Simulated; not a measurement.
# Al2GaN3: the cost of one run

Computed with an electronic-structure code (DFT PBE, scalar-relativistic, plane waves, PAW, unless a step's input says otherwise).

## 1. The structure to begin with

Symmetry: Cm, No. 8, monoclinic system. Conventional cell: a = 11.479 Å, b = 3.132 Å, c = 7.414 Å, α = 90.00°, β = 104.82°, γ = 90.00°. Around Al (site symmetry m) lie 4 N at 1.88 to 1.91 Å. Al (site symmetry m) is surrounded by 4 N at 1.89 to 1.90 Å. Al (site symmetry m) is surrounded by 4 N at 1.90 to 1.91 Å. Around Al (site symmetry m) lie 4 N at 1.90 Å. Ga (site symmetry m) has 4 N at 1.93 to 1.96 Å in its first shell of neighbours. N (site symmetry m) is surrounded by 3 Al at 1.90 Å and 1 Ga at 1.96 Å. N (site symmetry m) is surrounded by 3 Al at 1.89 to 1.90 Å and 1 Ga at 1.96 Å. Only part of the 12 independent sites is listed.

As a file:

```
Al Ga N
1.0
     0.00000   -6.26432    0.00000
    -3.84332   -1.56608   -7.16784
     7.63552   -1.56608   -7.16784
Al Ga N
16 8 24
Direct
  0.09732 0.86126 0.74945
  0.34732 0.36126 0.24945
  0.59732 0.86126 0.74945
  0.84732 0.36126 0.24945
  0.19416 0.72275 0.50061
  0.44416 0.22275 0.00061
  0.69416 0.72275 0.50061
  0.94416 0.22275 0.00061
  0.11110 0.55486 0.00073
  0.61110 0.55486 0.00073
  0.36110 0.05486 0.50073
  0.86110 0.05486 0.50073
  0.02833 0.38928 0.49741
  0.52833 0.38928 0.49741
  0.27833 0.88928 0.99741
  0.77833 0.88928 0.99741
  0.01446 0.69374 0.24844
  0.51445 0.69374 0.24844
  0.26445 0.19374 0.74844
  0.76445 0.19374 0.74844
  0.18041 0.02960 0.24875
  0.68041 0.02960 0.24875
  0.43041 0.52960 0.74875
  0.93041 0.52960 0.74875
  0.04630 0.75998 0.05483
  0.54630 0.75998 0.05483
  0.29630 0.25998 0.55483
  0.79630 0.25998 0.55483
  0.21322 0.09222 0.05491
  0.71322 0.09222 0.05491
  0.46322 0.59222 0.55491
  0.96322 0.59222 0.55491
  0.12872 0.92431 0.56080
  0.37872 0.42431 0.06080
  0.62872 0.92431 0.56080
  0.87872 0.42431 0.06080
  0.22531 0.78458 0.31417
  0.72531 0.78458 0.31417
  0.47531 0.28458 0.81417
  0.97531 0.28458 0.81417
  0.14092 0.62312 0.81320
  0.39092 0.12312 0.31320
  0.64092 0.62311 0.81320
  0.89092 0.12311 0.31320
  0.06095 0.44653 0.30967
  0.56095 0.44653 0.30967
  0.31095 0.94653 0.80967
  0.81095 0.94653 0.80967
```

The runs take a perfect supercell of 48 atoms; the defect goes to fractional position (0.046, 0.760, 0.055).

## 2. The perfect supercell

File input.yaml:

```yaml
crystal:
  lattice:
    - [1.0e-06, -6.264317, -1.0e-06]
    - [-3.843322, -1.566079, -7.167839]
    - [7.635524, -1.566079, -7.167839]
  atoms:
    - { symbol: Al, position: [0.097322, 0.861258, 0.749453] }
    - { symbol: Al, position: [0.347322, 0.361258, 0.249453] }
    - { symbol: Al, position: [0.597322, 0.861258, 0.749453] }
    - { symbol: Al, position: [0.847322, 0.361258, 0.249453] }
    - { symbol: Al, position: [0.19416, 0.722752, 0.500609] }
    - { symbol: Al, position: [0.44416, 0.222752, 0.000609] }
    - { symbol: Al, position: [0.69416, 0.722752, 0.500609] }
    - { symbol: Al, position: [0.94416, 0.222752, 0.000609] }
    - { symbol: Al, position: [0.111101, 0.554865, 0.000732] }
    - { symbol: Al, position: [0.611101, 0.554865, 0.000732] }
    - { symbol: Al, position: [0.361101, 0.054865, 0.500732] }
    - { symbol: Al, position: [0.861101, 0.054865, 0.500732] }
    - { symbol: Al, position: [0.028329, 0.389279, 0.497406] }
    - { symbol: Al, position: [0.528329, 0.389279, 0.497406] }
    - { symbol: Al, position: [0.278329, 0.889279, 0.997406] }
    - { symbol: Al, position: [0.778329, 0.889279, 0.997406] }
    - { symbol: Ga, position: [0.014455, 0.693737, 0.248442] }
    - { symbol: Ga, position: [0.514455, 0.693737, 0.248442] }
    - { symbol: Ga, position: [0.264455, 0.193737, 0.748442] }
    - { symbol: Ga, position: [0.764455, 0.193737, 0.748442] }
    - { symbol: Ga, position: [0.180412, 0.029604, 0.248747] }
    - { symbol: Ga, position: [0.680412, 0.029604, 0.248747] }
    - { symbol: Ga, position: [0.430412, 0.529604, 0.748747] }
    - { symbol: Ga, position: [0.930412, 0.529604, 0.748747] }
    - { symbol: "N", position: [0.046299, 0.759976, 0.054829] }
    - { symbol: "N", position: [0.546299, 0.759976, 0.054829] }
    - { symbol: "N", position: [0.296299, 0.259976, 0.554829] }
    - { symbol: "N", position: [0.796299, 0.259976, 0.554829] }
    - { symbol: "N", position: [0.213217, 0.092221, 0.054912] }
    - { symbol: "N", position: [0.713217, 0.092221, 0.054912] }
    - { symbol: "N", position: [0.463217, 0.592221, 0.554912] }
    - { symbol: "N", position: [0.963217, 0.592221, 0.554912] }
    - { symbol: "N", position: [0.128724, 0.924308, 0.560796] }
    - { symbol: "N", position: [0.378724, 0.424308, 0.060796] }
    - { symbol: "N", position: [0.628724, 0.924308, 0.560796] }
    - { symbol: "N", position: [0.878724, 0.424308, 0.060796] }
    - { symbol: "N", position: [0.225312, 0.784584, 0.314169] }
    - { symbol: "N", position: [0.725312, 0.784584, 0.314169] }
    - { symbol: "N", position: [0.475312, 0.284584, 0.814169] }
    - { symbol: "N", position: [0.975312, 0.284584, 0.814169] }
    - { symbol: "N", position: [0.140922, 0.623115, 0.813196] }
    - { symbol: "N", position: [0.390922, 0.123115, 0.313196] }
    - { symbol: "N", position: [0.640922, 0.623115, 0.813196] }
    - { symbol: "N", position: [0.890922, 0.123115, 0.313196] }
    - { symbol: "N", position: [0.060948, 0.446534, 0.309674] }
    - { symbol: "N", position: [0.560948, 0.446534, 0.309674] }
    - { symbol: "N", position: [0.310948, 0.946534, 0.809674] }
    - { symbol: "N", position: [0.810948, 0.946534, 0.809674] }
basis:
  ecutwfc: 420
  fft_grid_basis: typed
kpoints:
  mp_grid: { grid: [2, 2, 1] }
hamiltonian:
  xc: pbe
  pseudopotentials: { kind: paw }
scf:
  occupations: { method: gaussian, width: 0.05 }
output:
  forces: true
  stress: false
  eigenvalues: true
  bader: false
  write_density: true
  volumetric_format: npy
```

Started as:

```sh
dft run input.yaml --threads 4 --pin off --max-ram 10240MiB --backend cpu --events-out ev --progress --plain --runs-dir out
```

What time and memory should one allow on 4 threads of Intel Xeon Platinum 8488C (Sapphire Rapids), shared host?

About 3.8 s, with a peak of 2 GiB.
